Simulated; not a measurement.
**GeHO (doublet): HSE06, B2PLYP over a scan of the distance Ge1–O2, cc-pVDZ**

Aim: run GeHO (doublet) with these functionals over a scan of the distance Ge1–O2, and hold them against the top wave-function level at the same points.

The runs use an electronic-structure code, Gaussian basis; cc-pVDZ, all electrons in the functionals, frozen cores in the correlation of double hybrids and RPA.

The runs, in order: HSE06, B2PLYP, at 1.336 Å; 1.499 Å; 1.651 Å; 1.825 Å; 2.061 Å; 2.222 Å; 2.649 Å; 3.075 Å; 3.543 Å; 4.439 Å; 5.717 Å.

36 further runs of the same task are left out: 13 for a known fault of the program, 19 that didn't finish, 4 set aside as unsound or not needed.

**1. The geometry**

The geometry derives from a PBE0/def2-TZVP stationary point (not a proven minimum). One bond is set to the value named and the two fragments are kept rigid. No spin-orbit coupling is included. The filled d shell of Ge may be among the frozen orbitals whatever the setting's name suggests; the logs give the count.

3 atoms, charge 0, spin multiplicity 2.

Atoms are counted from 1 here; the program's logs count them from 0.

Bond lengths: Ge1–O2 1.499 Å, Ge1–H3 1.599 Å. Angles: O2–Ge1–H3 112.9°.

No dispersion term is added. HSE06 is the plane-wave form.

The geometry shown and the zero of energy belong to the point 1.499 Å. The yardstick, UCCSDT(Q), and other wave-function levels (R restricted, U unrestricted, valence and pair active spaces) come from earlier runs.

**2. HSE06, 1.336 Å**

File in.yaml:

```yaml
crystal:
  periodic: [false, false, false]
  atoms:
    - {symbol: Ge, position_ang: [0.000000, -0.035819, 0.229261]}
    - {symbol: O, position_ang: [0.000000, 0.075659, -1.102080]}
    - {symbol: H, position_ang: [0.000000, 1.380411, 0.971346]}
basis:
  gaussian: {orbitals: cc-pVDZ}
magnetization: {spin_polarized: true, initial_magnetization: 1}
hamiltonian: {xc: {name: HSE06}}
```

Started as:

```bash
dft run in.yaml --threads 1 --pin off --events-out ev --progress --plain --max-ram 2393MiB
```

Log:

```text
Functional definition: HSE06
  name "HSE06"
  cite "Heyd, Scuseria & Ernzerhof, J. Chem. Phys. 118, 8207 (2003) doi:10.1063/1.1564060"
  cite "Krukau, Vydrov, Izmaylov & Scuseria, J. Chem. Phys. 125, 224106 (2006) doi:10.1063/1.2404663"
  cite "Heyd & Scuseria, J. Chem. Phys. 120, 7274 (2004) doi:10.1063/1.1668634"
  cite "Ernzerhof & Perdew, J. Chem. Phys. 109, 3313 (1998) doi:10.1063/1.476928"
  cite "Perdew, Burke & Ernzerhof, Phys. Rev. Lett. 77, 3865 (1996) doi:10.1103/PhysRevLett.77.3865"
  parent pbe
  parameter a = 0.25
  parameter omega = 0.11/bohr
  # The whole range is PBE's own exchange, as in plane waves. The composition of these papers is wPBEh.
  exchange = pbe_x - a*pbe_x_sr(omega) + a*exact_x_sr(omega)
  correlation = pbe_c
503 factors; integrals over basis functions are off by at most 1.2e-3 eV
41 factors; integrals over basis functions are off by at most 6.9e-7 eV
mean field evaluation 1: about -58557.0827 eV, gradient 4.6e1 eV
mean field evaluation 2: about -58487.5867 eV, gradient 1.2e2 eV
mean field evaluation 4: about -58565.0086 eV, gradient 3.2e0 eV
mean field evaluation 8: about -58565.1057 eV, gradient 3.6e-1 eV
mean field evaluation 16: about -58565.1064 eV, gradient 4.0e-4 eV
mean field -58565.10644848 eV, -2152.2279651267 hartree, gradient 2.8e-5 eV, S^2 0.756660; 0 other end points of the search recorded, 0 dependent functions left out
reference -58565.10647500 eV, -2152.2279661015 hartree; 21, 20 occupied and 25, 26 virtual orbitals, 503 factors
Total energy: -58565.10647500 eV, -2152.2279661015 hartree
```

Wall time 1.7 s (1 thread of Arm Neoverse V2, shared host).

From the report: ⟨S²⟩ of the determinant 0.757 (pure doublet: 0.75).

**3. HSE06, 1.499 Å**

File in.yaml:

```yaml
crystal:
  periodic: [false, false, false]
  atoms:
    - {symbol: Ge, position_ang: [0.000000, -0.038246, 0.258251]}
    - {symbol: O, position_ang: [0.000000, 0.086832, -1.235522]}
    - {symbol: H, position_ang: [0.000000, 1.377984, 1.000336]}
basis:
  gaussian: {orbitals: cc-pVDZ}
magnetization: {spin_polarized: true, initial_magnetization: 1}
hamiltonian: {xc: {name: HSE06}}
```

Same command.

Log (excerpt; [...] marks lines left out):

```text
Functional definition: HSE06
  name "HSE06"
  cite "Heyd, Scuseria & Ernzerhof, J. Chem. Phys. 118, 8207 (2003) doi:10.1063/1.1564060"
  cite "Krukau, Vydrov, Izmaylov & Scuseria, J. Chem. Phys. 125, 224106 (2006) doi:10.1063/1.2404663"
  cite "Heyd & Scuseria, J. Chem. Phys. 120, 7274 (2004) doi:10.1063/1.1668634"
  cite "Ernzerhof & Perdew, J. Chem. Phys. 109, 3313 (1998) doi:10.1063/1.476928"
  cite "Perdew, Burke & Ernzerhof, Phys. Rev. Lett. 77, 3865 (1996) doi:10.1103/PhysRevLett.77.3865"
  parent pbe
[...]
  # The whole range is PBE's own exchange, as in plane waves. The composition of these papers is wPBEh.
[...]
504 factors; integrals over basis functions are off by at most 1.2e-3 eV
41 factors; integrals over basis functions are off by at most 6.9e-7 eV
[...]
mean field -58568.58810315 eV, -2152.3559135759 hartree, gradient 3.9e-5 eV, S^2 0.757941; 0 other end points of the search recorded, 0 dependent functions left out
reference -58568.58812903 eV, -2152.3559145268 hartree; 21, 20 occupied and 25, 26 virtual orbitals, 504 factors
Total energy: -58568.58812903 eV, -2152.3559145268 hartree
```

Run time: 1.7 s. Hardware: 1 thread of Arm Neoverse V2, shared host.

From the report: ⟨S²⟩ of the determinant 0.758 (pure doublet: 0.75).

**4. HSE06, 1.651 Å**

File in.yaml:

```yaml
crystal:
  periodic: [false, false, false]
  atoms:
    - {symbol: Ge, position_ang: [0.000000, -0.040516, 0.285357]}
    - {symbol: O, position_ang: [0.000000, 0.097280, -1.360296]}
    - {symbol: H, position_ang: [0.000000, 1.375714, 1.027442]}
basis:
  gaussian: {orbitals: cc-pVDZ}
magnetization: {spin_polarized: true, initial_magnetization: 1}
hamiltonian: {xc: {name: HSE06}}
```

Launched as before.

Log (excerpt; [...] marks lines left out):

```text
Functional definition: HSE06
  name "HSE06"
  cite "Heyd, Scuseria & Ernzerhof, J. Chem. Phys. 118, 8207 (2003) doi:10.1063/1.1564060"
  cite "Krukau, Vydrov, Izmaylov & Scuseria, J. Chem. Phys. 125, 224106 (2006) doi:10.1063/1.2404663"
  cite "Heyd & Scuseria, J. Chem. Phys. 120, 7274 (2004) doi:10.1063/1.1668634"
  cite "Ernzerhof & Perdew, J. Chem. Phys. 109, 3313 (1998) doi:10.1063/1.476928"
  cite "Perdew, Burke & Ernzerhof, Phys. Rev. Lett. 77, 3865 (1996) doi:10.1103/PhysRevLett.77.3865"
  parent pbe
[...]
  # The whole range is PBE's own exchange, as in plane waves. The composition of these papers is wPBEh.
[...]
503 factors; integrals over basis functions are off by at most 1.2e-3 eV
41 factors; integrals over basis functions are off by at most 6.9e-7 eV
[...]
mean field -58569.35325646 eV, -2152.3840324415 hartree, gradient 8.6e-5 eV, S^2 0.761049; 0 other end points of the search recorded, 0 dependent functions left out
reference -58569.35328198 eV, -2152.3840333791 hartree; 21, 20 occupied and 25, 26 virtual orbitals, 503 factors
Total energy: -58569.35328198 eV, -2152.3840333791 hartree
```

Wall time 1.6 s (1 thread of Arm Neoverse V2, shared host).

From the report: ⟨S²⟩ of the determinant 0.761 (pure doublet: 0.75).

From 1.499 Å: -73.8 kJ/mol.

**5. HSE06, 1.825 Å**

File in.yaml:

```yaml
crystal:
  periodic: [false, false, false]
  atoms:
    - {symbol: Ge, position_ang: [0.000000, -0.043101, 0.316229]}
    - {symbol: O, position_ang: [0.000000, 0.109180, -1.502407]}
    - {symbol: H, position_ang: [0.000000, 1.373129, 1.058314]}
basis:
  gaussian: {orbitals: cc-pVDZ}
magnetization: {spin_polarized: true, initial_magnetization: 1}
hamiltonian: {xc: {name: HSE06}}
```

Launched as before.

Log (excerpt; [...] marks lines left out):

```text
Functional definition: HSE06
  name "HSE06"
  cite "Heyd, Scuseria & Ernzerhof, J. Chem. Phys. 118, 8207 (2003) doi:10.1063/1.1564060"
  cite "Krukau, Vydrov, Izmaylov & Scuseria, J. Chem. Phys. 125, 224106 (2006) doi:10.1063/1.2404663"
  cite "Heyd & Scuseria, J. Chem. Phys. 120, 7274 (2004) doi:10.1063/1.1668634"
  cite "Ernzerhof & Perdew, J. Chem. Phys. 109, 3313 (1998) doi:10.1063/1.476928"
  cite "Perdew, Burke & Ernzerhof, Phys. Rev. Lett. 77, 3865 (1996) doi:10.1103/PhysRevLett.77.3865"
  parent pbe
[...]
  # The whole range is PBE's own exchange, as in plane waves. The composition of these papers is wPBEh.
[...]
501 factors; integrals over basis functions are off by at most 9.9e-4 eV
41 factors; integrals over basis functions are off by at most 6.9e-7 eV
[...]
mean field -58569.04964594 eV, -2152.3728749604 hartree, gradient 5.2e-6 eV, S^2 0.767830; 3 other end points of the search recorded, 0 dependent functions left out
reference -58569.04967131 eV, -2152.3728758928 hartree; 21, 20 occupied and 25, 26 virtual orbitals, 501 factors
Total energy: -58569.04967131 eV, -2152.3728758928 hartree
```

Run time: 2.3 s. Hardware: 1 thread of Arm Neoverse V2, shared host.

From the report: ⟨S²⟩ of the determinant 0.768 (pure doublet: 0.75).

From 1.499 Å: -44.5 kJ/mol.

**6. HSE06, 2.061 Å**

File in.yaml:

```yaml
crystal:
  periodic: [false, false, false]
  atoms:
    - {symbol: Ge, position_ang: [0.000000, -0.046615, 0.358201]}
    - {symbol: O, position_ang: [0.000000, 0.125357, -1.695611]}
    - {symbol: H, position_ang: [0.000000, 1.369615, 1.100286]}
basis:
  gaussian: {orbitals: cc-pVDZ}
magnetization: {spin_polarized: true, initial_magnetization: 1}
hamiltonian: {xc: {name: HSE06}}
```

Same command.

Log (excerpt; [...] marks lines left out):

```text
Functional definition: HSE06
  name "HSE06"
  cite "Heyd, Scuseria & Ernzerhof, J. Chem. Phys. 118, 8207 (2003) doi:10.1063/1.1564060"
  cite "Krukau, Vydrov, Izmaylov & Scuseria, J. Chem. Phys. 125, 224106 (2006) doi:10.1063/1.2404663"
  cite "Heyd & Scuseria, J. Chem. Phys. 120, 7274 (2004) doi:10.1063/1.1668634"
  cite "Ernzerhof & Perdew, J. Chem. Phys. 109, 3313 (1998) doi:10.1063/1.476928"
  cite "Perdew, Burke & Ernzerhof, Phys. Rev. Lett. 77, 3865 (1996) doi:10.1103/PhysRevLett.77.3865"
  parent pbe
[...]
  # The whole range is PBE's own exchange, as in plane waves. The composition of these papers is wPBEh.
[...]
501 factors; integrals over basis functions are off by at most 1.1e-3 eV
41 factors; integrals over basis functions are off by at most 6.9e-7 eV
[...]
mean field -58568.17244533 eV, -2152.3406384327 hartree, gradient 6.1e-6 eV, S^2 0.768804; 4 other end points of the search recorded, 0 dependent functions left out
reference -58568.17247036 eV, -2152.3406393524 hartree; 21, 20 occupied and 25, 26 virtual orbitals, 501 factors
Total energy: -58568.17247036 eV, -2152.3406393524 hartree
```

Wall time 3 s (1 thread of Arm Neoverse V2, shared host).

From the report: ⟨S²⟩ of the determinant 0.769 (pure doublet: 0.75).

From 1.499 Å: +40.1 kJ/mol.

**7. HSE06, 2.222 Å**

File in.yaml:

```yaml
crystal:
  periodic: [false, false, false]
  atoms:
    - {symbol: Ge, position_ang: [0.000000, -0.049013, 0.386835]}
    - {symbol: O, position_ang: [0.000000, 0.136394, -1.827416]}
    - {symbol: H, position_ang: [0.000000, 1.367217, 1.128920]}
basis:
  gaussian: {orbitals: cc-pVDZ}
magnetization: {spin_polarized: true, initial_magnetization: 1}
hamiltonian: {xc: {name: HSE06}}
```

The command is unchanged.

Log (excerpt; [...] marks lines left out):

```text
Functional definition: HSE06
  name "HSE06"
  cite "Heyd, Scuseria & Ernzerhof, J. Chem. Phys. 118, 8207 (2003) doi:10.1063/1.1564060"
  cite "Krukau, Vydrov, Izmaylov & Scuseria, J. Chem. Phys. 125, 224106 (2006) doi:10.1063/1.2404663"
  cite "Heyd & Scuseria, J. Chem. Phys. 120, 7274 (2004) doi:10.1063/1.1668634"
  cite "Ernzerhof & Perdew, J. Chem. Phys. 109, 3313 (1998) doi:10.1063/1.476928"
  cite "Perdew, Burke & Ernzerhof, Phys. Rev. Lett. 77, 3865 (1996) doi:10.1103/PhysRevLett.77.3865"
  parent pbe
[...]
  # The whole range is PBE's own exchange, as in plane waves. The composition of these papers is wPBEh.
[...]
501 factors; integrals over basis functions are off by at most 1.1e-3 eV
41 factors; integrals over basis functions are off by at most 6.9e-7 eV
[...]
mean field -58567.56738129 eV, -2152.3184027395 hartree, gradient 6.6e-6 eV, S^2 0.779811; 4 other end points of the search recorded, 0 dependent functions left out
reference -58567.56740635 eV, -2152.3184036602 hartree; 21, 20 occupied and 25, 26 virtual orbitals, 501 factors
Total energy: -58567.56740635 eV, -2152.3184036602 hartree
```

Run time: 3.1 s. Hardware: 1 thread of Arm Neoverse V2, shared host.

From the report: ⟨S²⟩ of the determinant 0.780 (pure doublet: 0.75).

From 1.499 Å: +98.5 kJ/mol.

**8. HSE06, 2.649 Å**

File in.yaml:

```yaml
crystal:
  periodic: [false, false, false]
  atoms:
    - {symbol: Ge, position_ang: [0.000000, -0.055372, 0.462776]}
    - {symbol: O, position_ang: [0.000000, 0.165664, -2.176986]}
    - {symbol: H, position_ang: [0.000000, 1.360858, 1.204861]}
basis:
  gaussian: {orbitals: cc-pVDZ}
magnetization: {spin_polarized: true, initial_magnetization: 1}
hamiltonian: {xc: {name: HSE06}}
```

Launched as before.

Log (excerpt; [...] marks lines left out):

```text
Functional definition: HSE06
  name "HSE06"
  cite "Heyd, Scuseria & Ernzerhof, J. Chem. Phys. 118, 8207 (2003) doi:10.1063/1.1564060"
  cite "Krukau, Vydrov, Izmaylov & Scuseria, J. Chem. Phys. 125, 224106 (2006) doi:10.1063/1.2404663"
  cite "Heyd & Scuseria, J. Chem. Phys. 120, 7274 (2004) doi:10.1063/1.1668634"
  cite "Ernzerhof & Perdew, J. Chem. Phys. 109, 3313 (1998) doi:10.1063/1.476928"
  cite "Perdew, Burke & Ernzerhof, Phys. Rev. Lett. 77, 3865 (1996) doi:10.1103/PhysRevLett.77.3865"
  parent pbe
[...]
  # The whole range is PBE's own exchange, as in plane waves. The composition of these papers is wPBEh.
[...]
501 factors; integrals over basis functions are off by at most 1.2e-3 eV
41 factors; integrals over basis functions are off by at most 6.9e-7 eV
[...]
mean field -58566.20819831 eV, -2152.2684536861 hartree, gradient 4.8e-6 eV, S^2 1.014638; 4 other end points of the search recorded, 0 dependent functions left out
reference -58566.20822446 eV, -2152.2684546473 hartree; 21, 20 occupied and 25, 26 virtual orbitals, 501 factors
Total energy: -58566.20822446 eV, -2152.2684546473 hartree
```

It took 3.8 s on 1 thread of Arm Neoverse V2, shared host.

From the report: ⟨S²⟩ of the determinant 1.015 (pure doublet: 0.75).

From 1.499 Å: +229.6 kJ/mol.

**9. HSE06, 3.075 Å**

File in.yaml:

```yaml
crystal:
  periodic: [false, false, false]
  atoms:
    - {symbol: Ge, position_ang: [0.000000, -0.061716, 0.538539]}
    - {symbol: O, position_ang: [0.000000, 0.194867, -2.525737]}
    - {symbol: H, position_ang: [0.000000, 1.354514, 1.280624]}
basis:
  gaussian: {orbitals: cc-pVDZ}
magnetization: {spin_polarized: true, initial_magnetization: 1}
hamiltonian: {xc: {name: HSE06}}
```

Launched as before.

Log (excerpt; [...] marks lines left out):

```text
Functional definition: HSE06
  name "HSE06"
  cite "Heyd, Scuseria & Ernzerhof, J. Chem. Phys. 118, 8207 (2003) doi:10.1063/1.1564060"
  cite "Krukau, Vydrov, Izmaylov & Scuseria, J. Chem. Phys. 125, 224106 (2006) doi:10.1063/1.2404663"
  cite "Heyd & Scuseria, J. Chem. Phys. 120, 7274 (2004) doi:10.1063/1.1668634"
  cite "Ernzerhof & Perdew, J. Chem. Phys. 109, 3313 (1998) doi:10.1063/1.476928"
  cite "Perdew, Burke & Ernzerhof, Phys. Rev. Lett. 77, 3865 (1996) doi:10.1103/PhysRevLett.77.3865"
  parent pbe
[...]
  # The whole range is PBE's own exchange, as in plane waves. The composition of these papers is wPBEh.
[...]
504 factors; integrals over basis functions are off by at most 9.6e-4 eV
42 factors; integrals over basis functions are off by at most 6.9e-7 eV
[...]
mean field -58565.52250932 eV, -2152.2432550805 hartree, gradient 3.4e-6 eV, S^2 1.413475; 10 other end points of the search recorded, 0 dependent functions left out
reference -58565.52253622 eV, -2152.2432560693 hartree; 21, 20 occupied and 25, 26 virtual orbitals, 504 factors
Total energy: -58565.52253622 eV, -2152.2432560693 hartree
```

Wall time 12 s (1 thread of Arm Neoverse V2, shared host).

From the report: ⟨S²⟩ of the determinant 1.413 (pure doublet: 0.75). The determinant is far from a pure spin state, so its energy mixes those of several spin states (harmless only where they are near-degenerate, as at dissociation).

From 1.499 Å: +295.8 kJ/mol.

**10. HSE06, 3.543 Å**

File in.yaml:

```yaml
crystal:
  periodic: [false, false, false]
  atoms:
    - {symbol: Ge, position_ang: [0.000000, -0.068685, 0.621772]}
    - {symbol: O, position_ang: [0.000000, 0.226948, -2.908872]}
    - {symbol: H, position_ang: [0.000000, 1.347545, 1.363857]}
basis:
  gaussian: {orbitals: cc-pVDZ}
magnetization: {spin_polarized: true, initial_magnetization: 1}
hamiltonian: {xc: {name: HSE06}}
```

The command is unchanged.

Log (excerpt; [...] marks lines left out):

```text
Functional definition: HSE06
  name "HSE06"
  cite "Heyd, Scuseria & Ernzerhof, J. Chem. Phys. 118, 8207 (2003) doi:10.1063/1.1564060"
  cite "Krukau, Vydrov, Izmaylov & Scuseria, J. Chem. Phys. 125, 224106 (2006) doi:10.1063/1.2404663"
  cite "Heyd & Scuseria, J. Chem. Phys. 120, 7274 (2004) doi:10.1063/1.1668634"
  cite "Ernzerhof & Perdew, J. Chem. Phys. 109, 3313 (1998) doi:10.1063/1.476928"
  cite "Perdew, Burke & Ernzerhof, Phys. Rev. Lett. 77, 3865 (1996) doi:10.1103/PhysRevLett.77.3865"
  parent pbe
[...]
  # The whole range is PBE's own exchange, as in plane waves. The composition of these papers is wPBEh.
[...]
503 factors; integrals over basis functions are off by at most 9.6e-4 eV
42 factors; integrals over basis functions are off by at most 6.9e-7 eV
[...]
mean field -58565.20401609 eV, -2152.2315506702 hartree, gradient 1.8e-6 eV, S^2 1.593976; 13 other end points of the search recorded, 0 dependent functions left out
reference -58565.20404562 eV, -2152.2315517555 hartree; 21, 20 occupied and 25, 26 virtual orbitals, 503 factors
Total energy: -58565.20404562 eV, -2152.2315517555 hartree
```

Run time: 18 s. Hardware: 1 thread of Arm Neoverse V2, shared host.

From the report: ⟨S²⟩ of the determinant 1.594 (pure doublet: 0.75). The determinant is far from a pure spin state, so its energy mixes those of several spin states (harmless only where they are near-degenerate, as at dissociation).

From 1.499 Å: +326.5 kJ/mol.

**11. HSE06, 4.439 Å**

File in.yaml:

```yaml
crystal:
  periodic: [false, false, false]
  atoms:
    - {symbol: Ge, position_ang: [0.000000, -0.595542, 1.227145]}
    - {symbol: O, position_ang: [0.000000, -0.225146, -3.196375]}
    - {symbol: H, position_ang: [0.000000, 0.820688, 1.969230]}
basis:
  gaussian: {orbitals: cc-pVDZ}
magnetization: {spin_polarized: true, initial_magnetization: 1}
hamiltonian: {xc: {name: HSE06}}
```

Same command.

Log (excerpt; [...] marks lines left out):

```text
Functional definition: HSE06
  name "HSE06"
  cite "Heyd, Scuseria & Ernzerhof, J. Chem. Phys. 118, 8207 (2003) doi:10.1063/1.1564060"
  cite "Krukau, Vydrov, Izmaylov & Scuseria, J. Chem. Phys. 125, 224106 (2006) doi:10.1063/1.2404663"
  cite "Heyd & Scuseria, J. Chem. Phys. 120, 7274 (2004) doi:10.1063/1.1668634"
  cite "Ernzerhof & Perdew, J. Chem. Phys. 109, 3313 (1998) doi:10.1063/1.476928"
  cite "Perdew, Burke & Ernzerhof, Phys. Rev. Lett. 77, 3865 (1996) doi:10.1103/PhysRevLett.77.3865"
  parent pbe
[...]
  # The whole range is PBE's own exchange, as in plane waves. The composition of these papers is wPBEh.
[...]
501 factors; integrals over basis functions are off by at most 9.5e-4 eV
44 factors; integrals over basis functions are off by at most 6.5e-7 eV
[...]
mean field -58564.99802421 eV, -2152.2239806082 hartree, gradient 2.0e-6 eV, S^2 1.718318; 13 other end points of the search recorded, 0 dependent functions left out
reference -58564.99805407 eV, -2152.2239817057 hartree; 21, 20 occupied and 25, 26 virtual orbitals, 501 factors
Total energy: -58564.99805407 eV, -2152.2239817057 hartree
```

Run time: 24 s. Hardware: 1 thread of Arm Neoverse V2, shared host.

From the report: ⟨S²⟩ of the determinant 1.718 (pure doublet: 0.75). The determinant is far from a pure spin state, so its energy mixes those of several spin states (harmless only where they are near-degenerate, as at dissociation).

From 1.499 Å: +346.4 kJ/mol.

**12. HSE06, 5.717 Å**

File in.yaml:

```yaml
crystal:
  periodic: [false, false, false]
  atoms:
    - {symbol: Ge, position_ang: [0.000000, -0.631088, 1.651659]}
    - {symbol: O, position_ang: [0.000000, -0.154054, -4.045404]}
    - {symbol: H, position_ang: [0.000000, 0.785142, 2.393744]}
basis:
  gaussian: {orbitals: cc-pVDZ}
magnetization: {spin_polarized: true, initial_magnetization: 1}
hamiltonian: {xc: {name: HSE06}}
```

The command is unchanged.

Log (excerpt; [...] marks lines left out):

```text
Functional definition: HSE06
  name "HSE06"
  cite "Heyd, Scuseria & Ernzerhof, J. Chem. Phys. 118, 8207 (2003) doi:10.1063/1.1564060"
  cite "Krukau, Vydrov, Izmaylov & Scuseria, J. Chem. Phys. 125, 224106 (2006) doi:10.1063/1.2404663"
  cite "Heyd & Scuseria, J. Chem. Phys. 120, 7274 (2004) doi:10.1063/1.1668634"
  cite "Ernzerhof & Perdew, J. Chem. Phys. 109, 3313 (1998) doi:10.1063/1.476928"
  cite "Perdew, Burke & Ernzerhof, Phys. Rev. Lett. 77, 3865 (1996) doi:10.1103/PhysRevLett.77.3865"
  parent pbe
[...]
  # The whole range is PBE's own exchange, as in plane waves. The composition of these papers is wPBEh.
[...]
500 factors; integrals over basis functions are off by at most 9.5e-4 eV
44 factors; integrals over basis functions are off by at most 6.6e-7 eV
[...]
mean field -58564.95540898 eV, -2152.2224145274 hartree, gradient 7.3e-7 eV, S^2 1.755504; 11 other end points of the search recorded, 0 dependent functions left out
reference -58564.95544115 eV, -2152.2224157096 hartree; 21, 20 occupied and 25, 26 virtual orbitals, 500 factors
Total energy: -58564.95544115 eV, -2152.2224157096 hartree
```

It took 33 s on 1 thread of Arm Neoverse V2, shared host.

From the report: ⟨S²⟩ of the determinant 1.756 (pure doublet: 0.75). The determinant is far from a pure spin state, so its energy mixes those of several spin states (harmless only where they are near-degenerate, as at dissociation).

From 1.499 Å: +350.5 kJ/mol.

(Part 1 of 2 ends here.)
